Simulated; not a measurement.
# In2SbAs: W on a In site, part 2 of 3

What does W on a In site do to the electrons of In2SbAs? The defect is relaxed in a supercell and its densities are compared with the perfect crystal's.

DFT PBE, scalar-relativistic, plane waves, PAW. The steps go on from the part before.

**4. The neutral defect**

Input file input.yaml:

```yaml
crystal:
  lattice:
    - [4.539666, 7.862931, 0.0]
    - [0.0, -2.620977, -14.802741]
    - [-13.618998, 7.862932, 0.0]
  atoms:
    - { symbol: W, position: [0.6284671922, 0.5128313287, 0.8756977712], spin: 0.93 }
    - { symbol: In, position: [0.1271975486, 0.5078651598, 0.8747231188] }
    - { symbol: In, position: [0.3775014572, 0.5077943293, 0.6269184657] }
    - { symbol: In, position: [0.2521981289, 0.0042893819, 0.750636976] }
    - { symbol: In, position: [0.8772759682, 0.5074210381, 0.6268277178] }
    - { symbol: In, position: [0.7507615533, 0.0059459528, 0.7502181473] }
    - { symbol: In, position: [0.1271996867, 0.5078488003, 0.3760642081] }
    - { symbol: In, position: [0.0016637029, 0.0068128258, 0.5003302869] }
    - { symbol: In, position: [0.6274375555, 0.5083494967, 0.3760767076] }
    - { symbol: In, position: [0.502333961, 0.0083958865, 0.5014722646] }
    - { symbol: In, position: [0.8746194409, 0.5082797076, 0.1252015049] }
    - { symbol: In, position: [0.7522256567, 0.0062721984, 0.2504578324] }
    - { symbol: In, position: [0.3808605749, 0.5090932039, 0.1254402604] }
    - { symbol: In, position: [0.2517298098, 0.0078375493, 0.2506222849] }
    - { symbol: In, position: [0.5011284403, 0.006764012, 0.0004620384] }
    - { symbol: In, position: [0.0017936244, 0.0092907908, -0.0001897213] }
    - { symbol: In, position: [0.8083095078, 0.2436257596, 0.9356455312] }
    - { symbol: In, position: [0.313123343, 0.2429468732, 0.9361589984] }
    - { symbol: In, position: [0.5608516545, 0.2421323271, 0.6882192808] }
    - { symbol: In, position: [0.4329648291, 0.7402307797, 0.8103942422] }
    - { symbol: In, position: [0.0609327595, 0.2399013767, 0.6863273224] }
    - { symbol: In, position: [0.936350352, 0.7407676751, 0.8104712142] }
    - { symbol: In, position: [0.3103387201, 0.2422827705, 0.4367048774] }
    - { symbol: In, position: [0.185542306, 0.7425615289, 0.5610251356] }
    - { symbol: In, position: [0.8105226733, 0.2415563945, 0.4364913096] }
    - { symbol: In, position: [0.6853531383, 0.7426519308, 0.5612991327] }
    - { symbol: In, position: [0.0605398453, 0.2429758945, 0.1863463142] }
    - { symbol: In, position: [0.9354581563, 0.7428497202, 0.3123562257] }
    - { symbol: In, position: [0.5603328586, 0.241535265, 0.1869959901] }
    - { symbol: In, position: [0.4355371438, 0.7438113282, 0.3127368057] }
    - { symbol: In, position: [0.6853285588, 0.7417978985, 0.0632873543] }
    - { symbol: In, position: [0.1849093201, 0.7438227916, 0.0621202999] }
    - { symbol: Sb, position: [0.8433267863, 0.4420222269, 0.9477143203], spin: 0.2 }
    - { symbol: Sb, position: [0.3782281816, 0.442145193, 0.9479617921], spin: 0.2 }
    - { symbol: Sb, position: [0.6108805235, 0.4411036626, 0.7152216178], spin: 0.2 }
    - { symbol: Sb, position: [0.4850143346, 0.9346698521, 0.8289518242] }
    - { symbol: Sb, position: [0.1091963916, 0.4341193223, 0.7031952659] }
    - { symbol: Sb, position: [0.9824858897, 0.9355407916, 0.8284396493] }
    - { symbol: Sb, position: [0.3602997757, 0.4364466515, 0.4539003378] }
    - { symbol: Sb, position: [0.2342346131, 0.9363919776, 0.5779496317] }
    - { symbol: Sb, position: [0.8581767214, 0.4357776601, 0.453650061] }
    - { symbol: Sb, position: [0.7339813865, 0.936524792, 0.5779878654] }
    - { symbol: Sb, position: [0.1100766271, 0.4373686492, 0.2010499005] }
    - { symbol: Sb, position: [0.9846373894, 0.9363885604, 0.3282341591] }
    - { symbol: Sb, position: [0.6092307992, 0.435839997, 0.2037624728] }
    - { symbol: Sb, position: [0.48420963, 0.9379704593, 0.3288132943] }
    - { symbol: Sb, position: [0.7344617277, 0.9367496484, 0.0772592594] }
    - { symbol: Sb, position: [0.232850851, 0.9381808997, 0.0782272014] }
    - { symbol: As, position: [0.6689960365, 0.6791600172, 0.8903048351], spin: 0.2 }
    - { symbol: As, position: [0.1712022178, 0.6881084353, 0.8914947242] }
    - { symbol: As, position: [0.4215355389, 0.6879549858, 0.6399684649] }
    - { symbol: As, position: [0.2972072061, 0.1860793412, 0.7661110415] }
    - { symbol: As, position: [0.9215516361, 0.6877734925, 0.6399631549] }
    - { symbol: As, position: [0.7969406021, 0.1870988784, 0.7657436514] }
    - { symbol: As, position: [0.1715868463, 0.6881455729, 0.3906388338] }
    - { symbol: As, position: [0.0465943213, 0.187175003, 0.5154703847] }
    - { symbol: As, position: [0.6715221895, 0.6885705933, 0.3906872046] }
    - { symbol: As, position: [0.5470872956, 0.1893568391, 0.5167744863] }
    - { symbol: As, position: [0.9220199633, 0.6885836143, 0.1412382314] }
    - { symbol: As, position: [0.7968829226, 0.1870697852, 0.2653259603] }
    - { symbol: As, position: [0.4210475848, 0.6896643241, 0.1413416368] }
    - { symbol: As, position: [0.2962195035, 0.1882588005, 0.265762841] }
    - { symbol: As, position: [0.547155509, 0.1879638268, 0.015889199] }
    - { symbol: As, position: [0.0466432441, 0.1912667163, 0.0147196049] }
magnetization:
  spin_polarized: true
basis:
  ecutwfc: 420
  fft_grid_basis: typed
kpoints:
  mp_grid: { grid: [2, 1, 1] }
hamiltonian:
  xc: pbe
  pseudopotentials: { kind: paw }
scf:
  occupations: { method: gaussian, width: 0.05 }
output:
  forces: true
  stress: false
  eigenvalues: true
  bader: true
  write_density: true
  volumetric_format: npy
  populations: true
```

On the command line:

```
> dft run input.yaml --threads 8 --pin off --max-ram 16384MiB --backend cpu --events-out ev --progress --plain --runs-dir out
```

Standard output:

```text
Warning: RAYON_NUM_THREADS=8 ignored (pool sized by the plan → 8); use --threads N
Engine: dft, x86_64-unknown-linux-gnu
Pseudopotentials: kind: paw
Pseudopotential: W, paw, valence charge 14, recommended cutoff 420 eV (normal), W.paw
Pseudopotential: In, paw, valence charge 13, recommended cutoff 420 eV (normal), In.paw
Pseudopotential: Sb, paw, valence charge 15, recommended cutoff 420 eV (normal), Sb.paw
Pseudopotential: As, paw, valence charge 15, recommended cutoff 420 eV (normal), As.paw
Functional definition: PBE
  parameter kappa = 0.804
  parameter beta = 0.06672455060314922
  exchange = pbe_x(kappa = kappa, mu = beta*pi^2/3)
  correlation = pbe_c(beta = beta)
Crystal: 64 atoms, lattice volume = 2113.540 Å³
Basis set: ecut = 420 eV, 41379 PW (Γ), exchange–correlation on 128×216×216 points (8 copies of the dense FFT grid, shifted against one another)
Bands: 540, of which v1, the nominal top of the filled ones, is band 449 counted from 1 (448 counted from 0)
Symmetry: 1 space group operations
Space group: P1 (ITA 1), of the structure as read, at distance tolerance 1.3e-4 Å
Magnetic group: BNS 1.1 (UNI 1), of the structure as read, at distance tolerance 1.3e-4 Å
k-points: 2
Non-local potential: W, projectors of the file, l = 0: 3, l = 1: 2, l = 2: 2, l = 3: 1
Non-local potential: In, projectors of the file, l = 0: 2, l = 1: 2, l = 2: 2, l = 3: 2
Non-local potential: Sb, projectors of the file, l = 0: 2, l = 1: 2, l = 2: 2, l = 3: 2
Non-local potential: As, projectors of the file, l = 0: 2, l = 1: 2, l = 2: 3, l = 3: 1
PAW form: soft (Blöchl's): semilocal exchange-correlation on the pseudo side does not see the compensation charge
PAW one-centre angular grid: W, 590 points (default); XC on 64 Gauss nodes
PAW one-centre angular grid: In, 590 points (default); XC on 64 Gauss nodes
PAW one-centre angular grid: Sb, 590 points (default); XC on 64 Gauss nodes
PAW one-centre angular grid: As, 590 points (default); XC on 64 Gauss nodes
Initial density: superposition of atomic densities (chi_scale 0.1, normalization cell, long waves kept (reshape's long-wave potential 0.23 eV rms))
Starting moments: Σ|m| = 1.73 μB on 5 of 64 sites
Initial wavefunctions: pseudopotential atomic-orbital guess
Functional: x = pbe(κ = 0.804, μ = 0.2195149727645171), c = pbe(β = 0.06672455060314922)
SCF iter   1: F=—  HF=-365379.813413 eV  |F-HF|=—  |Δ(HF+E_count)|=         —  Δρ=1.47e-2 (↑1.47e-2 ↓1.36e-2)  dr2=4.86e1  dr2_m=6.78e-2  M=0.552 μB ∫|m|=0.735 μB  β_m=0.30  ethr=3.10e-3  ⟨swp⟩=6.0  Hψ=7537  notcnv=0  defer=10
Mixer restart at iter 1: flushing history
preconditioner: auto → Kerker (q_TF=auto, 2.365 Å⁻¹)  [metal: Δε(μ)=0.005 eV  Ē_g=12.762 eV  σ=0.050 eV  W_gap=0.06  n_scr=474 (ndim 8)  ℏωp=19.3 eV  f_vac=0.028  D(μ)=14.71/eV (n_scr^D=52)]
spin=Collinear: Kerker preconditioning applied to the charge; magnetization (m = ρ↑ − ρ↓) channel mixes plain (no charge-response kernel on spin).
SCF iter   2: F=—  HF=-365377.285943 eV  |F-HF|=—  |Δ(HF+E_count)|=    2.53e0  Δρ=1.09e-2 (↑1.09e-2 ↓1.06e-2)  dr2=2.81e1  dr2_m=2.10e-2  M=0.847 μB ∫|m|=0.971 μB  β_m=0.65  ethr=3.10e-3  ⟨swp⟩=2.2  Hψ=2507  notcnv=0  defer=225
[... 5 lines left out ...]
spin=Collinear: Resta preconditioning applied to the charge; magnetization (m = ρ↑ − ρ↓) channel mixes plain (no charge-response kernel on spin).
[... 6 lines left out ...]
SCF iter  13: F=—  HF=-365374.612486 eV  |F-HF|=—  |Δ(HF+E_count)|=   7.63e-6  Δρ=3.37e-6 (↑3.37e-6 ↓3.33e-6)  dr2=6.74e-6  dr2_m=5.48e-9  M=1.999 μB ∫|m|=2.313 μB  β_m=0.64  ethr=1.74e-9  ⟨swp⟩=2.0  Hψ=3910  notcnv=0  defer=341
SCF iter  14: F=—  HF=-365374.612487 eV  |F-HF|=—  |Δ(HF+E_count)|=   7.28e-7  Δρ=1.22e-6 (↑1.22e-6 ↓1.19e-6)  dr2=2.96e-7  dr2_m=1.07e-9  M=1.999 μB ∫|m|=2.313 μB  β_m=0.67  ethr=7.51e-10  ⟨swp⟩=2.0  Hψ=3938  notcnv=0  defer=341
[... 117 lines left out ...]
    19     In     12.8068     0.0300
    20     In     12.7899    -0.0014
    21     In     12.8055     0.0327
    22     In     12.7912     0.0008
    23     In     12.7847     0.0040
    24     In     12.7905     0.0015
    25     In     12.7855    -0.0002
    26     In     12.7932     0.0009
    27     In     12.7867     0.0009
    28     In     12.7901    -0.0001
    29     In     12.7875     0.0011
    30     In     12.8060     0.0338
    31     In     12.7877     0.0002
    32     Sb     14.9791    -0.0521
    33     Sb     14.9774    -0.0508
    34     Sb     14.9819    -0.0473
    35     Sb     14.9447     0.0032
    36     Sb     14.9472     0.0515
    37     Sb     14.9466     0.0094
    38     Sb     14.9457     0.0076
    39     Sb     14.9527    -0.0003
    40     Sb     14.9447     0.0090
    41     Sb     14.9520     0.0001
    42     Sb     14.9409     0.0153
    43     Sb     14.9530     0.0006
    44     Sb     14.9461     0.0140
    45     Sb     14.9496    -0.0018
    46     Sb     14.9443     0.0084
    47     Sb     14.9513     0.0012
    48     As     15.2481    -0.0485
    49     As     15.2367     0.0176
    50     As     15.2362     0.0054
    51     As     15.2277     0.0112
    52     As     15.2350     0.0035
    53     As     15.2293     0.0079
    54     As     15.2355     0.0024
    55     As     15.2329     0.0004
    56     As     15.2341    -0.0011
    57     As     15.2269     0.0001
    58     As     15.2349     0.0052
    59     As     15.2295     0.0002
    60     As     15.2318     0.0047
    61     As     15.2322    -0.0008
    62     As     15.2283     0.0062
    63     As     15.2229     0.0041
  spilling = 0.001391 (of n_electrons = 897.000000)
--- Bader charges: 64 sites ---
  site symbol  charge [e]  shift [e]    m [muB]
     0      W      0.5470     0.0006     1.4168
     1     In      0.5049     0.0005     0.0502
     2     In      0.5121     0.0006     0.0301
     3     In      0.5204     0.0006     0.0045
     4     In      0.5136     0.0006     0.0264
     5     In      0.5200     0.0007     0.0023
     6     In      0.5234     0.0006     0.0070
     7     In      0.5240     0.0007     0.0005
     8     In      0.5190     0.0007     0.0044
     9     In      0.5218     0.0007     0.0008
    10     In      0.5108     0.0006     0.0235
    11     In      0.5208     0.0007     0.0019
    12     In      0.5108     0.0006     0.0241
    13     In      0.5224     0.0007     0.0001
    14     In      0.5188     0.0007     0.0020
    15     In      0.5196     0.0006     0.0022
    16     In      0.6590     0.0006     0.0171
    17     In      0.6613     0.0006     0.0147
    18     In      0.6612     0.0006     0.0170
    19     In      0.6577     0.0005     0.0223
    20     In      0.6709     0.0006    -0.0001
    21     In      0.6584     0.0005     0.0245
    22     In      0.6689     0.0006     0.0006
    23     In      0.6711     0.0006     0.0033
    24     In      0.6684     0.0006     0.0013
    25     In      0.6710     0.0006     0.0000
    26     In      0.6663     0.0006     0.0011
    27     In      0.6706     0.0006     0.0010
    28     In      0.6700     0.0006     0.0001
    29     In      0.6685     0.0006     0.0012
    30     In      0.6572     0.0005     0.0250
    31     In      0.6705     0.0006     0.0008
    32     Sb     -0.4513     0.0000     0.0100
    33     Sb     -0.4506     0.0000     0.0115
    34     Sb     -0.4525     0.0000     0.0152
    35     Sb     -0.4740     0.0003     0.0052
    36     Sb     -0.4776     0.0003     0.0520
    37     Sb     -0.4767     0.0003     0.0109
    38     Sb     -0.4742     0.0002     0.0094
    39     Sb     -0.4836     0.0003     0.0000
    40     Sb     -0.4733     0.0002     0.0108
    41     Sb     -0.4822     0.0003     0.0003
    42     Sb     -0.4685     0.0002     0.0184
    43     Sb     -0.4837     0.0003     0.0007
    44     Sb     -0.4754     0.0003     0.0155
    45     Sb     -0.4794     0.0003    -0.0014
    46     Sb     -0.4731     0.0003     0.0101
    47     Sb     -0.4809     0.0003     0.0015
    48     As     -0.7347     0.0003     0.0143
    49     As     -0.7164     0.0010     0.0207
    50     As     -0.7153     0.0010     0.0075
    51     As     -0.7075     0.0009     0.0125
    52     As     -0.7148     0.0010     0.0055
    53     As     -0.7083     0.0010     0.0093
    54     As     -0.7168     0.0010     0.0029
    55     As     -0.7130     0.0010     0.0005
    56     As     -0.7141     0.0010    -0.0007
    57     As     -0.7059     0.0009     0.0014
    58     As     -0.7147     0.0010     0.0072
    59     As     -0.7096     0.0009     0.0008
    60     As     -0.7111     0.0010     0.0067
    61     As     -0.7125     0.0010    -0.0002
    62     As     -0.7076     0.0010     0.0076
    63     As     -0.7013     0.0009     0.0061
  estimated error of the sums over rays = 4.1e-4 e
```

It took 2.3 min on 8 threads of Intel Xeon 6975P-C (Granite Rapids), shared host; peak memory 11 GiB.

Spin density, up less down.

Spin density, up less down in a lattice plane of the grid's cell (edges 15.03 and 15.73 Å, at 0.627 of the third edge), which holds W and In and Sb.

Values in 10⁻³ e/Å³, 12 rows by 12 columns:
```
  0   0.04   0.02   0.09   0.03  18.39 372.12  45.81  -5.91  -2.53  -0.07   0.03
  0.08   0.06   0.02  -0.01   0.12  13.73  92.06  70.37  -4.92   1.83   0.14   0.27
  0.23   0.24   0.23   0.65   1.06  -4.37  -5.43   3.52  -0.20   0.45   0.06   0.08
 -0.04   0.14   0.04   1.22   2.35  -2.57  -1.42  -0.15   0  -0.05   0.02   0.11
 -0.04   0   0.23  -0.07  -0.04  -0.63   0.23   0.11  -0.07   0.03  -0.02   0.02
  0.03   0.05  -0.19  -0.07   0.02   0.06   0.02   0.01  -0.04   0   0.04   0.04
  0.03   0.10   0.22   0.04   0   0   0.05   0.05   0.06  -0.06   0   0.00
  0.04   0.02   0.01   0.02   0.01   0.31   0.26   0.17  -0.15  -0.05  -0.01   0.00
  0.04  -0.01  -0.04  -0.01   0.08   0.30  -0.35  -0.02   0   0.03  -0.01   0.02
  0.25   0.03  -0.01   0.02  -0.08   0.70   1.30   0.02   0.03   0.41   0.34  -0.04
  0.29   0.04   0.40  -0.15   0.06   0.27   0.13   0.01   0.94  -0.14   0.18   0.30
 -0.11   0.21   2.06  -0.04  -0.06   0.34   4.93   1.22   2.84   5.56   0.18   0.02
```
Columns run along the first of these edges and rows up along the second, over one cell in 12 and 12 even steps from the bottom left corner. Atoms in the plane (fractional): W at (0.51, 0.88), In at (0.51, 0.38), Sb at (0.44, 0.72).

What does the spin density show?

The supercell carries 2.0 μB.
The unpaired spin is localised: about 75 % lies on the atoms within 3.2 Å of the site, which are 10 % of all atoms; mostly on the W atom at the site (65 %).

Density of the defect cell less that of the perfect one in a lattice plane of the grid's cell (edges 15.03 and 15.73 Å, at 0.627 of the third edge), which holds W and In and Sb.

Ten even steps from '0' (-2.24 e/Å³) to '9' (2.11 e/Å³):
```
5555555555555555555555
5555555555517566455555
5555555555517555455555
5555555555555555555555
5555555556955555555555
5555555540155555555555
5555555544455555555555
5555555555555555555555
5555555555555555555555
5555555555555555555555
5555555555555555555555
5555555555555555555555
5555555555445555555555
5555555555555555555555
5555555555555555555555
5555554556355555555555
5555555555555555555555
5555555555555555555555
5555555555555555545555
5555555555555555555555
```
Columns run along the first of these edges and rows up along the second, over one cell in 22 and 20 even steps from the bottom left corner. Atoms in the plane (fractional): W at (0.51, 0.88), In at (0.51, 0.38), Sb at (0.44, 0.72).

(Continued in part 3 of 3.)
